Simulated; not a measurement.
# HfSeS4: what a guessed cell relaxes into

Aim: relax a trial structure of HfSeS4 and see where it ends.

Program: an electronic-structure code. Level of theory: DFT PBE, scalar-relativistic, plane waves, PAW. These are calculated values, not measurements.

## Step 1: The system as given

It takes space group F-43m (No. 216, cubic). Conventional cell: a = 8.212 Å, b = 8.212 Å, c = 8.212 Å, α = 90.00°, β = 90.00°, γ = 90.00°. Around Hf (site symmetry -43m) lie 12 S at 3.41 Å and 4 Se at 3.56 Å. Around Se (site symmetry -43m) lie 12 S at 3.40 Å and 4 Hf at 3.56 Å. Around S (site symmetry 3m) lie 6 S at 2.86 to 2.94 Å and 3 Se at 3.40 Å and 3 Hf at 3.41 Å.

As a file:

```xyz
6
Lattice="0.0000 4.1062 4.1062 4.1062 0.0000 4.1062 4.1062 4.1062 0.0000" Properties=species:S:1:pos:R:3 pbc="T T T"
Hf    4.1062    4.1062    4.1062
Se    6.1593    6.1593    6.1593
S     1.0124    3.0938    3.0938
S     1.0124    1.0124    1.0124
S     3.0938    1.0124    3.0938
S     3.0938    3.0938    1.0124
```

The cell is invented: species swapped into a database cell of MnBe4Al (F-43m, No. 216), with S on the Be sites, Se on the Mn sites and Hf on the Al sites. The dimensions are guesses.

## Step 2: The guess as it stands, on a coarse mesh

input.yaml reads:

```yaml
crystal:
  lattice:
    - [0.0, 4.10621804, 4.10621804]
    - [4.10621804, 0.0, 4.10621804]
    - [4.10621804, 4.10621804, 0.0]
  atoms:
    - { symbol: Hf, position: [0.5, 0.5, 0.5] }
    - { symbol: Se, position: [0.75, 0.75, 0.75] }
    - { symbol: S, position: [0.63015576, 0.12328141, 0.12328141] }
    - { symbol: S, position: [0.12328141, 0.12328141, 0.12328141] }
    - { symbol: S, position: [0.12328141, 0.63015576, 0.12328141] }
    - { symbol: S, position: [0.12328141, 0.12328141, 0.63015576] }
basis:
  ecutwfc: 420
kpoints:
  mp_grid: { grid: [4, 4, 4] }
hamiltonian:
  xc: pbe
scf:
  occupations: { method: gaussian, width: 0.1 }
  lower_state_search: "off"
output:
  forces: true
  stress: true
  eigenvalues: true
```

The run is started by

```console
dft run input.yaml --threads 1 --pin off --max-ram 2560MiB --backend cpu --events-out ev --progress --plain --runs-dir out
```

What it wrote, cut to the lines that bear on the results:

```text
Warning: RAYON_NUM_THREADS=1 ignored (pool sized by the plan → 1); use --threads N
[...]
Pseudopotentials: kind: paw
Pseudopotential: Hf, paw, valence charge 26, recommended cutoff 420 eV (normal), Hf.paw
Pseudopotential: Se, paw, valence charge 16, recommended cutoff 420 eV (normal), Se.paw
Pseudopotential: S, paw, valence charge 6, recommended cutoff 420 eV (normal), S.paw
Functional definition: PBE
[...]
Crystal: 6 atoms, lattice volume = 138.470 Å³
Basis set: ecut = 420 eV, 2733 PW (Γ), exchange–correlation on 80×80×80 points (8 copies of the dense FFT grid, shifted against one another)
Bands: 40, of which v1, the nominal top of the filled ones, is band 33 counted from 1 (32 counted from 0)
Symmetry: 24 space group operations
[...]
SCF converged after 8 iterations
Free energy (F): -24793.469764 eV
[...]
E sigma→0 (E₀):  -24793.447283 eV
Entropy (-TS):   -0.044960 eV (-7.493 meV/atom)
Fermi energy:    7.866559 eV
[...]
--- Forces (eV/Å), atoms counted from 1 ---
  atom   1  Hf     0.00000000    -0.00000000    -0.00000000
  atom   2  Se     0.00000000    -0.00000000     0.00000000
  atom   3  S      0.15530006    -0.15530006    -0.15530006
  atom   4  S      0.15530006     0.15530006     0.15530006
  atom   5  S     -0.15530006     0.15530006    -0.15530006
  atom   6  S     -0.15530006    -0.15530006     0.15530006
[...]
--- Stress (GPa, compression-positive) ---
      -14.218257      -0.000000       0.000000
       -0.000000     -14.218257      -0.000000
        0.000000      -0.000000     -14.218257
  P = ⅓ Tr σ = -14.2183 GPa (-142.183 kbar)
--- Band table (eV; the first three rows and the last of 8) ---
[...]
```

Run time: 3.4 s. Hardware: 1 thread of Intel Xeon Platinum 8375C at 2.90GHz (Ice Lake), shared host; peak memory 0.43 GiB.

The probe gives pressure -14.2 GPa, largest force 0.27 eV/Å, gap on this mesh none (metal). A guess like this is first relaxed loosely on the coarse mesh.

## Step 3: A loose first relaxation

Changes to input.yaml since step 2:

```diff
@@ -25 +25,6 @@
   eigenvalues: true
+relax:
+  adjacent_minimum: "off"
+  f_tol: 0.04
+  max_steps: 70
+  cell: { stress_tol: 0.4 }
```

The run is started by

```console
dft run input.yaml --threads 1 --pin off --max-ram 2560MiB --backend cpu --events-out ev --progress --plain --runs-dir out
```

What it wrote:

```text
Warning: RAYON_NUM_THREADS=1 ignored (pool sized by the plan → 1); use --threads N
Engine: dft, x86_64-unknown-linux-gnu
[... 5 set-up lines as earlier in the session ...]
  parameter kappa = 0.804
  parameter beta = 0.06672455060314922
  exchange = pbe_x(kappa = kappa, mu = beta*pi^2/3)
  correlation = pbe_c(beta = beta)
Crystal: 6 atoms, lattice volume = 138.470 Å³
Basis set: ecut = 420 eV, 2733 PW (Γ), exchange–correlation on 80×80×80 points (8 copies of the dense FFT grid, shifted against one another)
Bands: 40, of which v1, the nominal top of the filled ones, is band 33 counted from 1 (32 counted from 0)
[... 1 set-up line as earlier in the session ...]
Space group: F-43m (ITA 216), of the structure as read, at distance tolerance 5.2e-5 Å
k-points: 8 of 64 (time reversal used)
Non-local potential: Hf, projectors of the file, l = 0: 3, l = 1: 2, l = 2: 2, l = 3: 3
Non-local potential: Se, projectors of the file, l = 0: 2, l = 1: 2, l = 2: 3, l = 3: 1
Non-local potential: S, projectors of the file, l = 0: 2, l = 1: 2, l = 2: 2
PAW form: soft (Blöchl's): semilocal exchange-correlation on the pseudo side does not see the compensation charge
PAW one-centre angular grid: Hf, 590 points (default); XC on 64 Gauss nodes
PAW one-centre angular grid: Se, 590 points (default); XC on 64 Gauss nodes
PAW one-centre angular grid: S, 110 points (default); XC on 64 Gauss nodes
Initial density: superposition of atomic densities (neutral atoms: chi_scale 0, normalization atom), corrected by the library's trained network
Initial wavefunctions: pseudopotential atomic-orbital guess
Functional: x = pbe(κ = 0.804, μ = 0.2195149727645171), c = pbe(β = 0.06672455060314922)
SCF iter   1: F=—  HF=-24793.472871 eV  |F-HF|=—  |Δ(HF+E_count)|=         —  Δρ=4.21e-3  dr2=4.37e-2  ethr=1.77e-3  ⟨swp⟩=5.1  Hψ=1032  notcnv=0
preconditioner: auto → Kerker (q_TF=auto, 2.411 Å⁻¹)  [metal: Δε(μ)=0.048 eV  Ē_g=9.166 eV  σ=0.100 eV  W_gap=0.26  n_scr=26 (ndim 8)  ℏωp=21.9 eV  f_vac=0.000  D(μ)=8.80/eV (n_scr^D=88)]
SCF iter   2: F=—  HF=-24793.471227 eV  |F-HF|=—  |Δ(HF+E_count)|=   1.64e-3  Δρ=2.33e-3  dr2=1.36e-2  ethr=6.62e-5  ⟨swp⟩=1.0  Hψ=384  notcnv=0
SCF iter   3: F=—  HF=-24793.469909 eV  |F-HF|=—  |Δ(HF+E_count)|=   1.32e-3  Δρ=3.59e-4  dr2=1.80e-4  ethr=2.06e-5  ⟨swp⟩=2.1  Hψ=390  notcnv=0
SCF iter   4: F=—  HF=-24793.469809 eV  |F-HF|=—  |Δ(HF+E_count)|=   1.00e-4  Δρ=1.94e-4  dr2=4.76e-5  ethr=2.73e-7  ⟨swp⟩=2.0  Hψ=563  notcnv=0
SCF iter   5: F=—  HF=-24793.469762 eV  |F-HF|=—  |Δ(HF+E_count)|=   4.67e-5  Δρ=7.83e-5  dr2=7.16e-6  ethr=7.21e-8  ⟨swp⟩=2.1  Hψ=541  notcnv=0
SCF iter   6: F=—  HF=-24793.469763 eV  |F-HF|=—  |Δ(HF+E_count)|=   1.20e-6  Δρ=2.42e-5  dr2=8.75e-7  ethr=1.09e-8  ⟨swp⟩=2.0  Hψ=548  notcnv=0
SCF iter   7: F=—  HF=-24793.469764 eV  |F-HF|=—  |Δ(HF+E_count)|=   1.56e-7  Δρ=8.40e-6  dr2=1.36e-7  ethr=1.33e-9  ⟨swp⟩=2.0  Hψ=514  notcnv=0
SCF iter   8: F=-24793.469764 eV  HF=-24793.469764 eV  |F-HF|=1.83e-9  |Δ(HF+E_count)|=   1.22e-9  Δρ=1.89e-6  dr2=8.84e-9  ethr=1.52e-10  ⟨swp⟩=6.6  Hψ=1122  notcnv=0
SCF 1 converged in 8 iterations: F = -24793.469764 eV  dr2 = 8.84e-9
relax step   1: F+E_penalty+E_count = -24793.46976362 eV  Δ(F+E_penalty+E_count) = +0.000e0 eV  max|allowed force component| = 1.553e-1 eV/Å  Δτ_max = 0.0000 Å  P = -14.218 GPa  Ω = 138.470 Å³  (8 SCF iters, dr2 threshold 1.00e-7 eV, accepted)
Crystal: 6 atoms, lattice volume = 119.190 Å³
Basis set: ecut = 420 eV, 2277 PW (Γ), exchange–correlation on 80×80×80 points (8 copies of the dense FFT grid, shifted against one another)
Initial density: handed on by an earlier stage of this run
Initial wavefunctions: those handed on with the density
iter 1 solved again at ethr=2.79e-3 eV; its pass at ethr=3.10e-3 eV (dr2=1.84e0 eV) is discarded
SCF iter   1: F=—  HF=-24795.243943 eV  |F-HF|=—  |Δ(HF+E_count)|=         —  Δρ=2.09e-2  dr2=1.87e0  ethr=2.79e-3  ⟨swp⟩=1.0  Hψ=1592  notcnv=0
preconditioner: auto → Resta (q_TF=auto, 2.472 Å⁻¹)  ε∞=6.9  [insulator: Δε(μ)=0.121 eV  Ē_g=9.680 eV  σ=0.100 eV  W_gap=0.60  n_scr=26 (ndim 8)  ℏωp=23.6 eV  f_vac=0.000  D(μ)=5.25/eV (n_scr^D=58)  ε∞_Penn≈6.9]
SCF iter   2: F=—  HF=-24795.070006 eV  |F-HF|=—  |Δ(HF+E_count)|=   1.74e-1  Δρ=1.05e-2  dr2=4.55e-1  ethr=2.79e-3  ⟨swp⟩=1.1  Hψ=321  notcnv=0
SCF iter   3: F=—  HF=-24795.009489 eV  |F-HF|=—  |Δ(HF+E_count)|=   6.05e-2  Δρ=2.30e-3  dr2=1.79e-2  ethr=6.89e-4  ⟨swp⟩=2.0  Hψ=499  notcnv=0  defer=2
SCF iter   4: F=—  HF=-24795.004506 eV  |F-HF|=—  |Δ(HF+E_count)|=   4.98e-3  Δρ=1.29e-3  dr2=3.06e-3  ethr=2.72e-5  ⟨swp⟩=2.1  Hψ=532  notcnv=0  defer=3
SCF iter   5: F=—  HF=-24795.004969 eV  |F-HF|=—  |Δ(HF+E_count)|=   4.62e-4  Δρ=3.53e-4  dr2=4.22e-4  ethr=4.63e-6  ⟨swp⟩=2.8  Hψ=589  notcnv=0  defer=3
SCF iter   6: F=—  HF=-24795.004953 eV  |F-HF|=—  |Δ(HF+E_count)|=   1.59e-5  Δρ=1.55e-4  dr2=9.57e-5  ethr=6.40e-7  ⟨swp⟩=2.0  Hψ=458  notcnv=0  defer=3
SCF iter   7: F=—  HF=-24795.004940 eV  |F-HF|=—  |Δ(HF+E_count)|=   1.25e-5  Δρ=4.91e-5  dr2=8.54e-6  ethr=1.45e-7  ⟨swp⟩=2.0  Hψ=329  notcnv=0  defer=3
SCF iter   8: F=-24795.004939 eV  HF=-24795.004939 eV  |F-HF|=3.24e-8  |Δ(HF+E_count)|=   1.08e-6  Δρ=7.70e-6  dr2=8.92e-8  ethr=9.09e-10  ⟨swp⟩=4.9  Hψ=1309  notcnv=0
SCF 2 converged in 8 iterations: F = -24795.004939 eV  dr2 = 8.92e-8
relax step   2: F+E_penalty+E_count = -24795.00493915 eV  Δ(F+E_penalty+E_count) = -1.535e0 eV  max|allowed force component| = 1.362e-1 eV/Å  Δτ_max = 0.0267 Å  P = -9.929 GPa  Ω = 119.190 Å³  energy of the carried Pulay correction = +1.100e-3 eV  (8 SCF iters, dr2 threshold 6.00e-7 eV, accepted)
Crystal: 6 atoms, lattice volume = 101.785 Å³
Basis set: ecut = 420 eV, 1989 PW (Γ), exchange–correlation on 80×80×80 points (8 copies of the dense FFT grid, shifted against one another)
iter 1 solved again at ethr=2.60e-3 eV; its pass at ethr=3.10e-3 eV (dr2=1.71e0 eV) is discarded
SCF iter   1: F=—  HF=-24795.856809 eV  |F-HF|=—  |Δ(HF+E_count)|=         —  Δρ=2.25e-2  dr2=1.74e0  ethr=2.60e-3  ⟨swp⟩=1.0  Hψ=1565  notcnv=0
preconditioner: auto → Resta (q_TF=auto, 2.538 Å⁻¹)  ε∞=7.1  [insulator: Δε(μ)=0.238 eV  Ē_g=10.309 eV  σ=0.100 eV  W_gap=0.77  n_scr=26 (ndim 8)  ℏωp=25.5 eV  f_vac=0.000  D(μ)=3.09/eV (n_scr^D=14)  ε∞_Penn≈7.1]
SCF iter   2: F=—  HF=-24795.665912 eV  |F-HF|=—  |Δ(HF+E_count)|=   1.91e-1  Δρ=1.16e-2  dr2=4.54e-1  ethr=2.60e-3  ⟨swp⟩=2.0  Hψ=342  notcnv=0
SCF iter   3: F=—  HF=-24795.594634 eV  |F-HF|=—  |Δ(HF+E_count)|=   7.13e-2  Δρ=2.64e-3  dr2=1.95e-2  ethr=6.88e-4  ⟨swp⟩=2.1  Hψ=524  notcnv=0  defer=3
SCF iter   4: F=—  HF=-24795.585992 eV  |F-HF|=—  |Δ(HF+E_count)|=   8.64e-3  Δρ=1.45e-3  dr2=3.21e-3  ethr=2.96e-5  ⟨swp⟩=2.0  Hψ=560  notcnv=0  defer=3
SCF iter   5: F=—  HF=-24795.586322 eV  |F-HF|=—  |Δ(HF+E_count)|=   3.31e-4  Δρ=5.24e-4  dr2=8.72e-4  ethr=4.86e-6  ⟨swp⟩=2.0  Hψ=571  notcnv=0  defer=3
SCF iter   6: F=—  HF=-24795.586163 eV  |F-HF|=—  |Δ(HF+E_count)|=   1.59e-4  Δρ=1.73e-4  dr2=9.44e-5  ethr=1.32e-6  ⟨swp⟩=3.0  Hψ=566  notcnv=0  defer=3
SCF iter   7: F=—  HF=-24795.586149 eV  |F-HF|=—  |Δ(HF+E_count)|=   1.38e-5  Δρ=4.83e-5  dr2=5.82e-6  ethr=1.43e-7  ⟨swp⟩=2.1  Hψ=508  notcnv=0  defer=3
SCF iter   8: F=-24795.586149 eV  HF=-24795.586149 eV  |F-HF|=1.25e-8  |Δ(HF+E_count)|=   6.48e-7  Δρ=6.33e-6  dr2=3.58e-8  ethr=9.09e-10  ⟨swp⟩=3.9  Hψ=1284  notcnv=0
SCF 3 converged in 8 iterations: F = -24795.586149 eV  dr2 = 3.58e-8
relax step   3: F+E_penalty+E_count = -24795.58614855 eV  Δ(F+E_penalty+E_count) = -5.812e-1 eV  max|allowed force component| = 1.241e-1 eV/Å  Δτ_max = 0.0412 Å  P = +1.051 GPa  Ω = 101.785 Å³  energy of the carried Pulay correction = +2.246e-3 eV  (8 SCF iters, dr2 threshold 6.00e-7 eV, accepted)
Crystal: 6 atoms, lattice volume = 102.450 Å³
iter 1 solved again at ethr=1.53e-5 eV; its pass at ethr=3.10e-3 eV (dr2=1.01e-2 eV) is discarded
SCF iter   1: F=—  HF=-24795.596946 eV  |F-HF|=—  |Δ(HF+E_count)|=         —  Δρ=1.97e-3  dr2=9.77e-3  ethr=1.53e-5  ⟨swp⟩=2.2  Hψ=1323  notcnv=0
preconditioner: auto → Kerker (q_TF=auto, 2.535 Å⁻¹)  [metal: Δε(μ)=0.093 eV  Ē_g=10.260 eV  σ=0.100 eV  W_gap=0.49  n_scr=26 (ndim 8)  ℏωp=25.4 eV  f_vac=0.000  D(μ)=3.97/eV (n_scr^D=26)]
SCF iter   2: F=—  HF=-24795.595460 eV  |F-HF|=—  |Δ(HF+E_count)|=   1.49e-3  Δρ=8.24e-4  dr2=1.23e-3  ethr=1.48e-5  ⟨swp⟩=1.9  Hψ=333  notcnv=0
preconditioner: auto → Resta (q_TF=auto, 2.535 Å⁻¹)  ε∞=7.1  [insulator: Δε(μ)=0.097 eV  Ē_g=10.266 eV  σ=0.100 eV  W_gap=0.51  n_scr=26 (ndim 8)  ℏωp=25.4 eV  f_vac=0.000  D(μ)=3.85/eV (n_scr^D=26)  ε∞_Penn≈7.1]
SCF iter   3: F=—  HF=-24795.595240 eV  |F-HF|=—  |Δ(HF+E_count)|=   2.20e-4  Δρ=3.13e-4  dr2=1.43e-4  ethr=1.87e-6  ⟨swp⟩=2.2  Hψ=491  notcnv=0
SCF iter   4: F=—  HF=-24795.595195 eV  |F-HF|=—  |Δ(HF+E_count)|=   4.47e-5  Δρ=1.77e-4  dr2=2.90e-5  ethr=2.16e-7  ⟨swp⟩=2.0  Hψ=573  notcnv=0
SCF iter   5: F=—  HF=-24795.595196 eV  |F-HF|=—  |Δ(HF+E_count)|=   1.14e-6  Δρ=3.92e-5  dr2=1.27e-6  ethr=4.39e-8  ⟨swp⟩=2.0  Hψ=492  notcnv=0
SCF iter   6: F=-24795.595196 eV  HF=-24795.595196 eV  |F-HF|=5.53e-8  |Δ(HF+E_count)|=   1.41e-7  Δρ=1.06e-5  dr2=9.11e-8  ethr=9.09e-10  ⟨swp⟩=5.1  Hψ=1305  notcnv=0
SCF 4 converged in 6 iterations: F = -24795.595196 eV  dr2 = 9.11e-8
relax step   4: F+E_penalty+E_count = -24795.59519616 eV  Δ(F+E_penalty+E_count) = -9.048e-3 eV  max|allowed force component| = 3.759e-2 eV/Å  Δτ_max = 0.0236 Å  P = +0.323 GPa  Ω = 102.450 Å³  energy of the carried Pulay correction = +2.200e-3 eV  (6 SCF iters, dr2 threshold 6.00e-7 eV, accepted)
Basis set: ecut = 420 eV, 1989 PW (Γ), exchange–correlation on 72×72×72 points (8 copies of the dense FFT grid, shifted against one another)
Initial wavefunctions: pseudopotential atomic-orbital guess (no wavefunctions were taken with the density)
iter 1 solved again at ethr=1.66e-7 eV; its pass at ethr=3.10e-3 eV (dr2=1.09e-4 eV) is discarded
SCF iter   1: F=—  HF=-24795.593152 eV  |F-HF|=—  |Δ(HF+E_count)|=         —  Δρ=1.19e-4  dr2=1.41e-6  ethr=1.66e-7  ⟨swp⟩=3.0  Hψ=1891  notcnv=0
preconditioner: auto → Resta (q_TF=auto, 2.535 Å⁻¹)  ε∞=7.1  [insulator: Δε(μ)=0.100 eV  Ē_g=10.262 eV  σ=0.100 eV  W_gap=0.51  n_scr=26 (ndim 8)  ℏωp=25.4 eV  f_vac=0.000  D(μ)=3.80/eV (n_scr^D=26)  ε∞_Penn≈7.1]
SCF iter   2: F=—  HF=-24795.593209 eV  |F-HF|=—  |Δ(HF+E_count)|=   5.62e-5  Δρ=8.84e-5  dr2=3.65e-6  ethr=2.14e-9  ⟨swp⟩=2.9  Hψ=624  notcnv=0
SCF iter   3: F=—  HF=-24795.593209 eV  |F-HF|=—  |Δ(HF+E_count)|=   4.67e-7  Δρ=4.44e-5  dr2=6.09e-7  ethr=2.14e-9  ⟨swp⟩=2.0  Hψ=573  notcnv=0
SCF iter   4: F=—  HF=-24795.593209 eV  |F-HF|=—  |Δ(HF+E_count)|=   4.18e-7  Δρ=1.56e-5  dr2=7.27e-8  ethr=9.23e-10  ⟨swp⟩=2.1  Hψ=504  notcnv=0
SCF iter   5: F=—  HF=-24795.593209 eV  |F-HF|=—  |Δ(HF+E_count)|=   5.54e-8  Δρ=3.67e-6  dr2=3.94e-9  ethr=1.10e-10  ⟨swp⟩=2.0  Hψ=573  notcnv=0
SCF iter   6: F=-24795.593209 eV  HF=-24795.593209 eV  |F-HF|=8.00e-11  |Δ(HF+E_count)|=   4.30e-9  Δρ=9.02e-7  dr2=3.53e-10  ethr=5.82e-12  ⟨swp⟩=3.9  Hψ=933  notcnv=0
SCF 5 converged in 6 iterations: F = -24795.593209 eV  dr2 = 3.53e-10
relax step   5: F+E_penalty+E_count = -24795.59320946 eV  Δ(F+E_penalty+E_count) = +1.987e-3 eV  max|allowed force component| = 3.760e-2 eV/Å  Δτ_max = 0.0000 Å  P = +0.322 GPa  Ω = 102.450 Å³  stress off target by 3.22e-1 GPa  SCF on the basis re-selected at this cell (its energy is not comparable with the rows above)  (6 SCF iters)
basis re-selected at this cell: Δ(F+E_penalty+E_count) = +1.987e-3 eV, ΔP = -0.001 GPa vs the last step (what re-selecting the basis moved, of the pressure what is left beyond the Pulay correction that the steps carried, after the strain that the cell walked since its last selection, with what the two solves' SCF thresholds leave and, on support functions, any second-order correction that the steps lacked; it is no measure of the basis error at this ecutwfc). The dense FFT grid was sized anew with the basis: this SCF ran on 36×36×36 points, the steps before it on 40×40×40, so part of this shift can come from that change (see relax.cell in the input reference). This SCF's stress stands 3.22e-1 GPa from its target on what of the cell is left free (relax.cell.stress_tol is 4.00e-1 GPa) and its largest allowed force component is 3.76e-2 eV/Å (relax.f_tol is 4.00e-2 eV/Å): within both
SCF converged after 6 iterations
Free energy (F): -24795.593209 eV
Harris-Foulkes:  -24795.593209 eV  (|F-HF|=8.00e-11)
Internal energy: -24795.574196 eV  (E = F + TS)
E sigma→0 (E₀):  -24795.583703 eV
Entropy (-TS):   -0.019013 eV (-3.169 meV/atom)
Fermi energy:    12.686625 eV
--- Per-component energies (eV) ---
  E_band       = -362.624457
  E_kinetic    = 957.289498
  E_local      = -8891.284818  (includes V_loc(G=0)·N_el)
  E_nonlocal   = -1723.325053
  E_hartree    = 4186.181477
  E_xc         = -788.778917
  E_vxc        = -709.637709  (∫ρ·V_xc dr)
  E_paw        = -11235.264523  (= ΣΔE_a)
  E_vpaw       = 1631.971127  (= ΣTr[D̂ρ^β])
  E_aug_tail   = -0.000600  (compensation charges beyond the density's cutoff)
  E_ewald      = -7300.391260
  E_smearing   = -0.019013  (= −TS)
  E_closure    = -0.000000  (closes the sum)
  Σ components = -24795.593209   (vs F -24795.593209, Δ=0.00e0)
--- Forces (eV/Å), atoms counted from 1 ---
  atom   1  Hf     0.00000000     0.00000000    -0.00000000
  atom   2  Se     0.00000000     0.00000000    -0.00000000
  atom   3  S      0.03760084    -0.03760084    -0.03760084
  atom   4  S      0.03760084     0.03760084     0.03760084
  atom   5  S     -0.03760084     0.03760084    -0.03760084
  atom   6  S     -0.03760084    -0.03760084     0.03760084
  max |Σ_I F_I| component: 1.46e-16 eV/Å
--- Stress (GPa, compression-positive) ---
        0.322065       0.000000       0.000000
        0.000000       0.322065      -0.000000
        0.000000      -0.000000       0.322065
  P = ⅓ Tr σ = 0.3221 GPa (3.221 kbar)
--- Band table (eV; the first three rows and the last of 8) ---
  k-point 0: bands = ["-51.0365", "-34.7010", "-34.7010", "-34.7007", "-34.7007", "-34.7007", "-19.5569", "-19.5569", "-19.5569", "-4.1885", "-1.0379", "-1.0379", "-1.0379", "-1.0325", "-1.0275", "-1.0275", "-1.0275", "0.8165", "0.8190", "0.8190", "0.8190", "4.0130", "6.0332", "6.0332", "6.0332", "7.6303", "7.6303", "10.6846", "10.6846", "10.6846", "13.3692", "13.9310", "13.9310", "13.9310", "14.9290", "14.9290", "14.9290", "15.3808", "15.3808", "15.3808"]
  k-point 1: bands = ["-51.0364", "-34.7010", "-34.7010", "-34.7007", "-34.7007", "-34.7007", "-19.5588", "-19.5571", "-19.5571", "-3.8180", "-1.0460", "-1.0357", "-1.0357", "-1.0307", "-1.0285", "-1.0285", "-1.0275", "-0.5254", "0.7223", "0.7223", "0.8406", "4.9098", "6.3336", "6.3336", "7.1574", "7.8623", "7.8623", "10.0516", "10.9664", "10.9664", "12.5470", "12.5470", "13.0559", "13.9706", "14.4656", "14.5749", "14.5749", "15.3221", "15.3221", "15.9644"]
  k-point 2: bands = ["-51.0364", "-34.7010", "-34.7010", "-34.7007", "-34.7007", "-34.7007", "-19.5608", "-19.5574", "-19.5574", "-3.1681", "-1.7440", "-1.0330", "-1.0330", "-1.0322", "-1.0298", "-1.0298", "-1.0274", "-1.0252", "0.6317", "0.6317", "0.7552", "5.3216", "6.5377", "6.5377", "8.7515", "8.7515", "9.2230", "9.7555", "9.8953", "9.8953", "11.6474", "12.6254", "12.6254", "13.8033", "14.0112", "14.1675", "14.1675", "15.1567", "15.1567", "15.2494"]
  k-point 7: bands = ["-51.0364", "-34.7010", "-34.7010", "-34.7007", "-34.7007", "-34.7007", "-19.5596", "-19.5593", "-19.5583", "-2.4670", "-2.1238", "-1.0337", "-1.0323", "-1.0320", "-1.0315", "-1.0308", "-1.0286", "-1.0251", "-0.5076", "0.3243", "1.2194", "6.5009", "6.6954", "6.8470", "8.7513", "9.0448", "9.3409", "9.5229", "9.6289", "10.7685", "11.9644", "12.2663", "12.7254", "12.9672", "13.1918", "13.1953", "14.3509", "14.7136", "14.8986", "14.9724"]
--- Relaxed structure (4 steps of the walk, 4 accepted, 1 SCFs on fresh bases) ---
  F+E_penalty+E_count = -24795.59320946 eV   max|allowed force component| = 3.760e-2 eV/Å   (the final SCF, on the basis selected at the relaxed cell)
  cell:  # Å, volume = 102.4504 Å³
    - [-3.925190305166087e-33, 3.7138807666637, 3.7138807666637]
    - [3.7138807666637, 1.8589340543245097e-33, 3.7138807666637]
    - [3.7138807666637, 3.7138807666637, -2.930715850677619e-33]
  atoms:
    - { symbol: Hf, position: [0.5, 0.5, 0.5] }
    - { symbol: Se, position: [0.7500000000000001, 0.7500000000000001, 0.7500000000000001] }
    - { symbol: S, position: [0.6208159407381316, 0.12639468642062282, 0.1263946864206228] }
    - { symbol: S, position: [0.12639468642062282, 0.12639468642062282, 0.12639468642062282] }
    - { symbol: S, position: [0.12639468642062282, 0.6208159407381316, 0.1263946864206228] }
    - { symbol: S, position: [0.12639468642062282, 0.12639468642062282, 0.6208159407381316] }
```

It took 18 s on 1 thread of Intel Xeon Platinum 8375C at 2.90GHz (Ice Lake), shared host; peak memory 0.42 GiB.

The steps of the relaxation:

```csv
step,energy from step 1 (eV/cell),largest force component (eV/Å),pressure (GPa),volume (Å³)
1,0.0000,0.1553,-14.22,138.47
2,-1.5352,0.1362,-9.93,119.19
3,-2.1164,0.1241,1.05,101.79
4,-2.1254,0.0376,0.32,102.45
5,-2.1234,0.0376,0.32,102.45
```

Step 1 is the start. Step 5 repeats the geometry before it on a plane-wave basis chosen anew for that cell, so its energy need not be comparable with the rows above.

Lengths and angles in the start's conventional setting:

|  | before | after | change |
| --- | --- | --- | --- |
| a (Å) | 8.212 | 7.428 | -9.6 % |
| b (Å) | 8.212 | 7.428 | -9.6 % |
| c (Å) | 8.212 | 7.428 | -9.6 % |
| volume (Å³/atom) | 23.08 | 17.08 | -26.0 % |
| shortest distance (Å) | 2.864 | 2.597 | -9.3 % |
| space group (0.01 Å) | F-43m | F-43m | same |

Forces and stress were held to the start's 24 operations: a distortion of lower symmetry was not tested.

(Continued in part 2 of 2.)
